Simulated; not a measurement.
# NiS (P6_3/mmc): equation of state, part 2 of 4

Aim: the bulk modulus of NiS (P6_3/mmc) from energies at several volumes around the relaxed one, with shape and atoms relaxed at each.

DFT PBE+U (U_eff = 6.2 eV on Ni 3d), scalar-relativistic, plane waves, PAW. Earlier steps stand in the parts before.

**3. Volume × 1.020**

The input, input.yaml:

```yaml
crystal:
  lattice:
    - [3.5617459661, -0.0005354088, 4.098e-07]
    - [-1.7813366607, 3.0853656017, 0.0]
    - [6.586e-07, 3.803e-07, 5.662574013]
  atoms:
    - { symbol: Ni, position: [0.0, 0.0, 0.0], spin: 1.62 }
    - { symbol: Ni, position: [0.0, 0.0, 0.5], spin: -1.62 }
    - { symbol: S, position: [0.3333187126, 0.6666593563, 0.2499997842] }
    - { symbol: S, position: [0.6666812874, 0.3333406437, 0.7500002158] }
basis:
  ecutwfc: 300
  ecutrho_ratio: 4
kpoints:
  mp_grid: { grid: [4, 4, 4] }
hamiltonian:
  xc: pbe
  hubbard:
    sites:
      - { species: Ni, l: d, u_eff: 6.2, starting_ns: start.occupation_matrices }
    ns_hold: { iters: 6 }
scf:
  occupations: { method: gaussian, width: 0.05 }
  lower_state_search: "off"
output:
  forces: true
  stress: true
  eigenvalues: true
  populations: true
magnetization:
  spin_polarized: true
relax:
  f_tol: 0.01
  max_steps: 40
  cell: { stress_tol: 0.1, fix: [volume] }
```

start.occupation_matrices holds the open shells' occupation matrices from the neighbouring geometry.

Launch:

```bash
$ dft run input.yaml --threads 1 --pin off --max-ram 2560MiB --backend cpu --events-out ev --progress --plain --runs-dir out
```

The log of the run:

```text
Warning: basis.ecutwfc = 300 eV is below the records' recommended 420 eV, and the density's cutoff is lower with it unless basis.ecutrho_ratio is high enough to keep the records' density cutoff: compare with a run at a higher cutoff
Warning: basis.ecutrho_ratio = 4 (ecutrho = 1200 eV) is below the records' recommended 1680 eV
Warning: RAYON_NUM_THREADS=1 ignored (pool sized by the plan → 1); use --threads N
Ni: projections on atomic orbitals take those of the free atom [Ne] 3s2 3p6 3d8 4s2, of charge +0.00 (hamiltonian.pseudopotentials.projection_atoms); the dataset's partial waves leave at most 1.6e-6 of an orbital's norm unspanned inside its sphere
S: projections on atomic orbitals take those of the free atom [Ne] 3s2 3p4, of charge +0.00 (hamiltonian.pseudopotentials.projection_atoms); the dataset's partial waves leave at most 1.6e-7 of an orbital's norm unspanned inside its sphere
hamiltonian.hubbard.sites[].starting_ns: atoms 0, 1 take their starting occupation matrices from start.occupation_matrices, whose run converged (SHA-256 )
Engine: dft, aarch64-unknown-linux-gnu
Pseudopotentials: kind: paw
Pseudopotential: Ni, paw, valence charge 18, recommended cutoff 420 eV (normal), Ni.paw
Pseudopotential: S, paw, valence charge 6, recommended cutoff 420 eV (normal), S.paw
Functional definition: PBE
  parameter kappa = 0.804
  parameter beta = 0.06672455060314922
  exchange = pbe_x(kappa = kappa, mu = beta*pi^2/3)
  correlation = pbe_c(beta = beta)
Crystal: 4 atoms, lattice volume = 62.222 Å³
Basis set: ecut = 300 eV, 711 PW (Γ), exchange–correlation on 48×48×64 points (8 copies of the dense FFT grid, shifted against one another)
Bands: 31, of which v1, the nominal top of the filled ones, is band 24 counted from 1 (23 counted from 0)
Symmetry: 4 space group operations
Space group: C2/m (ITA 12), of the structure as read, at distance tolerance 4.0e-5 Å
Magnetic group: BNS 63.463 (UNI 561), of the structure as read, at distance tolerance 4.0e-5 Å
k-points: 24 of 64
Non-local potential: Ni, projectors of the file, l = 0: 3, l = 1: 2, l = 2: 3, l = 3: 1
Non-local potential: S, projectors of the file, l = 0: 2, l = 1: 2, l = 2: 2
PAW form: soft (Blöchl's): semilocal exchange-correlation on the pseudo side does not see the compensation charge
PAW one-centre angular grid: Ni, 590 points (default); XC on 64 Gauss nodes
PAW one-centre angular grid: S, 110 points (default); XC on 64 Gauss nodes
Initial density: superposition of atomic densities (chi_scale 0.1, normalization cell)
Starting moments: Σ|m| = 3.24 μB on 2 of 4 sites
Starting magnetic order: altermagnet, d-wave, planar spin-momentum locking; spin-degenerate planes through Γ normal to [0 0 1], [2 1 0] of the run's lattice
Initial wavefunctions: pseudopotential atomic-orbital guess
Functional: x = pbe(κ = 0.804, μ = 0.2195149727645171), c = pbe(β = 0.06672455060314922)
SCF iter   1: F=—  HF=-13479.541699 eV  |F-HF|=—  |Δ(HF+E_count)|=         —  Δρ=5.48e-2 (↑5.48e-2 ↓5.48e-2)  dr2=2.40e0  dr2_m=5.00e-1  M=0.000 μB ∫|m|=2.789 μB  β_m=0.30  ethr=3.10e-3  ⟨swp⟩=4.5  Hψ=5444  notcnv=0
preconditioner: auto → Resta (q_TF=auto, 2.613 Å⁻¹)  ε∞=7.4  [insulator: Δε(μ)=0.498 eV  Ē_g=10.508 eV  σ=0.050 eV  W_gap=1.00  n_scr=22 (ndim 8)  ℏωp=26.6 eV  f_vac=0.000  D(μ)=0.00/eV (n_scr^D=0)  ε∞_Penn≈7.4]
spin=Collinear: Resta preconditioning applied to the charge; magnetization (m = ρ↑ − ρ↓) channel mixes plain (no charge-response kernel on spin).
SCF iter   2: F=—  HF=-13479.767158 eV  |F-HF|=—  |Δ(HF+E_count)|=   2.25e-1  Δρ=3.53e-2 (↑3.53e-2 ↓3.53e-2)  dr2=3.99e-1  dr2_m=3.52e-1  M=0.000 μB ∫|m|=3.122 μB  β_m=1.00  ethr=3.10e-3  ⟨swp⟩=2.5  Hψ=2648  notcnv=0  defer=124
SCF iter   3: F=—  HF=-13479.839309 eV  |F-HF|=—  |Δ(HF+E_count)|=   7.22e-2  Δρ=1.83e-2 (↑1.83e-2 ↓1.83e-2)  dr2=2.33e-1  dr2_m=3.79e-3  M=0.000 μB ∫|m|=3.209 μB  β_m=1.00  ethr=8.32e-4  ⟨swp⟩=3.0  Hψ=2728  notcnv=0  defer=124
SCF iter   4: F=—  HF=-13480.016854 eV  |F-HF|=—  |Δ(HF+E_count)|=   1.78e-1  Δρ=7.51e-3 (↑7.51e-3 ↓7.51e-3)  dr2=7.50e-2  dr2_m=1.70e-3  M=0.000 μB ∫|m|=3.177 μB  β_m=0.30  ethr=4.86e-4  ⟨swp⟩=2.1  Hψ=2710  notcnv=0  defer=116
SCF iter   5: F=—  HF=-13480.093838 eV  |F-HF|=—  |Δ(HF+E_count)|=   7.70e-2  Δρ=3.35e-3 (↑3.35e-3 ↓3.35e-3)  dr2=6.37e-3  dr2_m=3.22e-3  M=0.000 μB ∫|m|=3.252 μB  β_m=1.00  ethr=1.56e-4  ⟨swp⟩=2.1  Hψ=2200  notcnv=0  defer=116
SCF iter   6: F=—  HF=-13480.139591 eV  |F-HF|=—  |Δ(HF+E_count)|=   4.58e-2  Δρ=1.85e-3 (↑1.85e-3 ↓1.85e-3)  dr2=5.05e-3  dr2_m=5.96e-4  M=0.000 μB ∫|m|=3.275 μB  β_m=1.00  ethr=1.33e-5  ⟨swp⟩=2.0  Hψ=2255  notcnv=0  defer=116
SCF iter   7: F=—  HF=-13480.167413 eV  |F-HF|=—  |Δ(HF+E_count)|=   2.78e-2  Δρ=7.98e-4 (↑7.98e-4 ↓7.98e-4)  dr2=1.47e-3  dr2_m=2.29e-6  M=0.000 μB ∫|m|=3.276 μB  β_m=0.30  ethr=1.05e-5  ⟨swp⟩=2.1  Hψ=1863  notcnv=0  defer=116
Mixer restart at iter 7: flushing history
spin-set hold released at iteration 7 (site moments contracting): the magnetisation degrees of freedom join the quasi-Newton model from the next iteration; the mixer history was flushed
SCF iter   8: F=—  HF=-13480.184428 eV  |F-HF|=—  |Δ(HF+E_count)|=         —  Δρ=4.66e-4 (↑4.66e-4 ↓4.66e-4)  dr2=4.00e-4  dr2_m=9.32e-6  M=0.000 μB ∫|m|=3.276 μB  β_m=0.30  ethr=3.06e-6  ⟨swp⟩=2.0  Hψ=2686  notcnv=0  defer=116
SCF iter   9: F=—  HF=-13480.193074 eV  |F-HF|=—  |Δ(HF+E_count)|=   8.65e-3  Δρ=4.60e-4 (↑4.60e-4 ↓4.60e-4)  dr2=3.27e-4  dr2_m=3.69e-5  M=0.000 μB ∫|m|=3.280 μB  β_m=0.65  ethr=8.34e-7  ⟨swp⟩=2.0  Hψ=2596  notcnv=0  defer=116
[... 5 lines left out ...]
SCF 1 converged in 14 iterations: F = -13480.202087 eV  dr2 = 1.99e-8
relax step   1: F+E_penalty+E_count = -13480.20208674 eV  Δ(F+E_penalty+E_count) = +0.000e0 eV  max|allowed force component| = 1.909e-4 eV/Å  Δτ_max = 0.0000 Å  P = -1.837 GPa  Ω = 62.222 Å³  fix = [volume]  reactions: volume -1.837 GPa  (14 SCF iters, dr2 threshold 1.00e-7 eV, accepted)
Initial density: handed on by an earlier stage of this run
Starting moments: Σ|m| = 3.24 μB on 2 of 4 sites; this step starts from the density that it was given
Initial wavefunctions: pseudopotential atomic-orbital guess (no wavefunctions were taken with the density)
[... 2 lines left out ...]
preconditioner: auto → Resta (q_TF=auto, 2.613 Å⁻¹)  ε∞=7.3  [insulator: Δε(μ)=1.380 eV  Ē_g=10.577 eV  σ=0.050 eV  W_gap=1.00  n_scr=22 (ndim 8)  ℏωp=26.6 eV  f_vac=0.007  D(μ)=0.00/eV (n_scr^D=0)  ε∞_Penn≈7.3]
spin=Collinear: Resta preconditioning applied to the charge; magnetization (m = ρ↑ − ρ↓) channel mixes plain (no charge-response kernel on spin).
[... 3 lines left out ...]
SCF iter   5: F=—  HF=-13480.202087 eV  |F-HF|=—  |Δ(HF+E_count)|=  8.19e-11  Δρ=4.90e-7 (↑4.90e-7 ↓3.02e-7)  dr2=2.55e-10  dr2_m=1.51e-11  M=0.000 μB ∫|m|=3.291 μB  β_m=0.79  ethr=1.00e-12  ⟨swp⟩=2.6  Hψ=2203  notcnv=0
SCF iter   6: F=—  HF=-13480.202087 eV  |F-HF|=—  |Δ(HF+E_count)|=  2.91e-11  Δρ=7.01e-8 (↑3.98e-8 ↓7.01e-8)  dr2=4.86e-12  dr2_m=4.65e-13  M=0.000 μB ∫|m|=3.291 μB  β_m=0.89  ethr=1.00e-12  ⟨swp⟩=1.9  Hψ=1883  notcnv=0
SCF iter   7: F=—  HF=-13480.202087 eV  |F-HF|=—  |Δ(HF+E_count)|=  1.82e-12  Δρ=1.28e-8 (↑1.28e-8 ↓1.15e-8)  dr2=3.06e-13  dr2_m=8.67e-15  M=0.000 μB ∫|m|=3.291 μB  β_m=0.89  ethr=1.00e-12  ⟨swp⟩=1.8  Hψ=3423  notcnv=0
Mixer restart at iter 7: flushing history
SCF iter   8: F=—  HF=-13480.202087 eV  |F-HF|=—  |Δ(HF+E_count)|=         —  Δρ=1.30e-8 (↑1.30e-8 ↓1.16e-8)  dr2=2.82e-13  dr2_m=7.59e-15  M=0.000 μB ∫|m|=3.291 μB  β_m=0.89  ethr=1.00e-12  ⟨swp⟩=1.0  Hψ=1488  notcnv=0
SCF iter   9: F=—  HF=-13480.202087 eV  |F-HF|=—  |Δ(HF+E_count)|=   5.44e-9  Δρ=1.52e-6 (↑1.52e-6 ↓1.52e-6)  dr2=1.24e-9  dr2_m=6.74e-10  M=0.000 μB ∫|m|=3.291 μB  β_m=0.95  ethr=1.00e-12  ⟨swp⟩=3.3  Hψ=3373  notcnv=0
SCF iter  10: F=—  HF=-13480.202087 eV  |F-HF|=—  |Δ(HF+E_count)|=   2.76e-9  Δρ=1.34e-6 (↑1.34e-6 ↓1.34e-6)  dr2=1.18e-9  dr2_m=3.06e-10  M=0.000 μB ∫|m|=3.291 μB  β_m=0.97  ethr=1.00e-12  ⟨swp⟩=2.0  Hψ=2640  notcnv=0
SCF iter  11: F=—  HF=-13480.202087 eV  |F-HF|=—  |Δ(HF+E_count)|=   1.46e-9  Δρ=1.44e-6 (↑1.44e-6 ↓1.44e-6)  dr2=2.29e-9  dr2_m=2.81e-10  M=0.000 μB ∫|m|=3.291 μB  β_m=0.99  ethr=1.00e-12  ⟨swp⟩=2.0  Hψ=2634  notcnv=0
SCF iter  12: F=—  HF=-13480.202087 eV  |F-HF|=—  |Δ(HF+E_count)|=  9.48e-10  Δρ=8.50e-7 (↑8.46e-7 ↓8.50e-7)  dr2=9.41e-10  dr2_m=1.03e-10  M=0.000 μB ∫|m|=3.291 μB  β_m=0.99  ethr=1.00e-12  ⟨swp⟩=2.0  Hψ=2640  notcnv=0
SCF iter  13: F=-13480.202087 eV  HF=-13480.202087 eV  |F-HF|=4.00e-11  |Δ(HF+E_count)|=  7.82e-11  Δρ=2.10e-7 (↑2.10e-7 ↓2.10e-7)  dr2=5.68e-11  dr2_m=6.53e-12  M=0.000 μB ∫|m|=3.291 μB  ethr=1.00e-12  ⟨swp⟩=2.0  Hψ=4831  notcnv=0
SCF 2 converged in 13 iterations: F = -13480.202087 eV  dr2 = 5.68e-11
relax step   2: F+E_penalty+E_count = -13480.20208676 eV  Δ(F+E_penalty+E_count) = -1.846e-8 eV  max|allowed force component| = 1.799e-4 eV/Å  Δτ_max = 0.0000 Å  P = -1.837 GPa  Ω = 62.222 Å³  fix = [volume]  reactions: volume -1.837 GPa  stress off target by 5.04e-2 GPa on what of the cell is left free  SCF on the basis re-selected at this cell (its energy is not comparable with the rows above)  (13 SCF iters)
basis re-selected at this cell: Δ(F+E_penalty+E_count) = -1.846e-8 eV, ΔP = -0.000 GPa vs the last step (what re-selecting the basis moved, of the pressure what is left beyond the Pulay correction that the steps carried, after the strain that the cell walked since its last selection, with what the two solves' SCF thresholds leave and, on support functions, any second-order correction that the steps lacked; it is no measure of the basis error at this ecutwfc). This SCF's stress stands 5.04e-2 GPa from its target on what of the cell is left free (relax.cell.stress_tol is 1.00e-1 GPa) and its largest allowed force component is 1.80e-4 eV/Å (relax.f_tol is 1.00e-2 eV/Å): within both
SCF converged after 13 iterations
Magnetization: 0.0000 μB (24.0000 up, 24.0000 down)
Absolute magnetization: 3.2902 μB (∫|ρ↑−ρ↓|, with the PAW one-centre terms)
Spin contamination: 1.8117 ħ² per cell (⟨S²⟩ above its minimum at these occupations)
Per-site moments (μB) at R_I (Å): [(1.4861779822485517, 1.0297780654510527), (-1.4861785166172032, 1.0297788941433703), (9.959239663011299e-8, 1.0297780654510527), (9.959239684974175e-8, 1.0297780654510527)]
Free energy (F): -13480.202087 eV
Harris-Foulkes:  -13480.202087 eV  (|F-HF|=4.00e-11)
Internal energy: -13480.202087 eV  (E = F + TS)
E sigma→0 (E₀):  -13480.202087 eV
Fermi energy:    10.821724 eV
--- Per-component energies (eV) ---
  E_band       = -869.073736
  E_kinetic    = 768.108616
  E_local      = -9338.094533  (includes V_loc(G=0)·N_el)
  E_nonlocal   = 1355.267502
  E_hartree    = 3938.765375
  E_xc         = -358.901317
  E_vxc        = -386.966756  (∫ρ·V_xc dr)
  E_hubbard    = 2.690356  (on-site DFT+U / exact-exchange correction)
  E_vhub       = -47.108711  (the Hubbard potential's part of the band-sum identity)
  E_paw        = -4480.003336  (= ΣΔE_a)
  E_vpaw       = -1097.797927  (= ΣTr[D̂ρ^β])
  E_aug_tail   = -0.011818  (compensation charges beyond the density's cutoff)
  E_ewald      = -5368.022933
  E_smearing   = -0.000000  (= −TS)
  E_closure    = 0.000000  (closes the sum)
  Σ components = -13480.202087   (vs F -13480.202087, Δ=0.00e0)
--- Specified on-site occupations, and those of the state reported ---
  electrons in the specified blocks: 16.9545 specified, 16.9321 found
  site 1 (l=d) ↑: largest change of an orbital's occupation 0.0075; electrons 3.5091 specified, 3.4955 found; spectral distance 0.0106
  site 0 (l=d) ↓: largest change of an orbital's occupation 0.0075; electrons 3.5091 specified, 3.4955 found; spectral distance 0.0106
  site 0 (l=d) ↑: largest change of an orbital's occupation 0.0006; electrons 4.9682 specified, 4.9706 found; spectral distance 0.0011
  site 1 (l=d) ↓: largest change of an orbital's occupation 0.0006; electrons 4.9682 specified, 4.9706 found; spectral distance 0.0011
--- Forces (eV/Å), atoms counted from 1 ---
  atom   1  Ni     0.00000000     0.00000000     0.00000000
  atom   2  Ni     0.00000000     0.00000000     0.00000000
  atom   3  S      0.00017985     0.00010384     0.00001190
  atom   4  S     -0.00017985    -0.00010384    -0.00001190
  max |Σ_I F_I| component: 1.69e-21 eV/Å
--- Stress (GPa, compression-positive) ---
       -1.804832       0.012184      -0.000004
        0.012184      -1.818901      -0.000002
       -0.000004      -0.000002      -1.887472
  P = ⅓ Tr σ = -1.8371 GPa (-18.371 kbar)
--- Band table (eV; the first three rows and the last of 48) ---
  k-point 0 ↑: bands = ["-94.5970", "-92.7149", "-54.9598", "-54.9270", "-54.9264", "-53.1183", "-53.0955", "-53.0952", "-3.7321", "-1.9527", "3.2846", "3.2856", "3.3495", "4.2467", "4.4996", "4.5000", "5.3773", "5.3778", "6.6962", "8.8186", "8.8189", "9.5981", "9.5999", "9.9841", "12.2952", "12.2959", "13.7414", "14.4918", "17.5687", "17.5735", "20.1910"]
  k-point 1 ↑: bands = ["-94.5969", "-92.7148", "-54.9621", "-54.9268", "-54.9262", "-53.1205", "-53.0953", "-53.0950", "-3.5371", "-2.3150", "3.2912", "3.2922", "3.7256", "4.3936", "4.5166", "4.5170", "5.3549", "5.3554", "6.7199", "8.5854", "8.5855", "8.9148", "9.8984", "9.9001", "12.2677", "12.2685", "14.6418", "14.8303", "17.6121", "17.6167", "19.1010"]
  k-point 2 ↑: bands = ["-94.5968", "-92.7147", "-54.9550", "-54.9230", "-54.9223", "-53.1146", "-53.0920", "-53.0917", "-3.0008", "-2.9980", "3.3073", "3.3082", "4.0240", "4.5435", "4.5439", "4.6887", "5.3382", "5.3388", "7.2615", "7.4513", "8.4309", "8.4309", "10.1312", "10.1329", "12.2439", "12.2447", "15.2824", "15.4046", "18.0276", "18.0304", "18.0320"]
  k-point 23 ↓: bands = ["-94.5968", "-92.7146", "-54.9623", "-54.9381", "-54.9325", "-53.1208", "-53.1059", "-53.1004", "-2.1301", "-1.8700", "3.3375", "3.6344", "3.7513", "3.9475", "4.4074", "4.7551", "5.0915", "5.5547", "5.6044", "6.1759", "7.8907", "7.9567", "9.0116", "9.2433", "11.7236", "12.2420", "13.8004", "13.9642", "16.8738", "16.9106", "19.8451"]
Occupation matrices written to <dir>
--- Relaxed structure (1 steps of the walk, 1 accepted, 1 SCFs on fresh bases) ---
  F+E_penalty+E_count = -13480.20208676 eV   max|allowed force component| = 1.799e-4 eV/Å   (the final SCF, on the basis selected at the relaxed cell)
  cell:  # Å, volume = 62.2223 Å³
    - [3.5617459661063275, -0.0005354088036519093, 4.098077797472479e-7]
    - [-1.7813366607063286, 3.085365601696346, -1.5559494495807055e-11]
    - [6.586123652643392e-7, 3.802785827339159e-7, 5.662574013]
  atoms:
    - { symbol: Ni, position: [0.0, 0.0, 0.0] }
    - { symbol: Ni, position: [0.0, 1.3234889800848443e-23, 0.5000000000000001] }
    - { symbol: S, position: [0.3333187126000001, 0.6666593563000001, 0.24999978420000007] }
    - { symbol: S, position: [0.6666812874, 0.33334064370000005, 0.7500002158] }
--- Löwdin populations: 4 sites ---
  site symbol       q [e]    m [muB]
     0     Ni     17.0856     1.4466
     1     Ni     17.0856    -1.4466
     2      S      6.7680     0.0000
     3      S      6.7680     0.0000
  spilling = 0.006098 (of n_electrons = 48.000000)
```

Run time: 13 s. Hardware: 1 thread of Arm Neoverse V1, shared host; peak memory 0.37 GiB.

Relaxation path:

| step | energy from step 1 (meV/atom) | largest force component (eV/Å) | pressure (GPa) | volume (Å³/atom) |
| --- | --- | --- | --- | --- |
| 1 | 0.0 | 0.000 | -1.84 | 15.556 |
| 2 | 0.0 | 0.000 | -1.84 | 15.556 |

Step 1 is the start. Step 2 repeats the geometry before it on a plane-wave basis chosen anew for the final cell, which leaves the energy as it was.

This gives: volume 15.556 Å³/atom, pressure -1.84 GPa, gap on the mesh 1.38 eV, moments in the atoms' spheres Ni 1.49, -1.49 μB.

(Continued in part 3 of 4.)
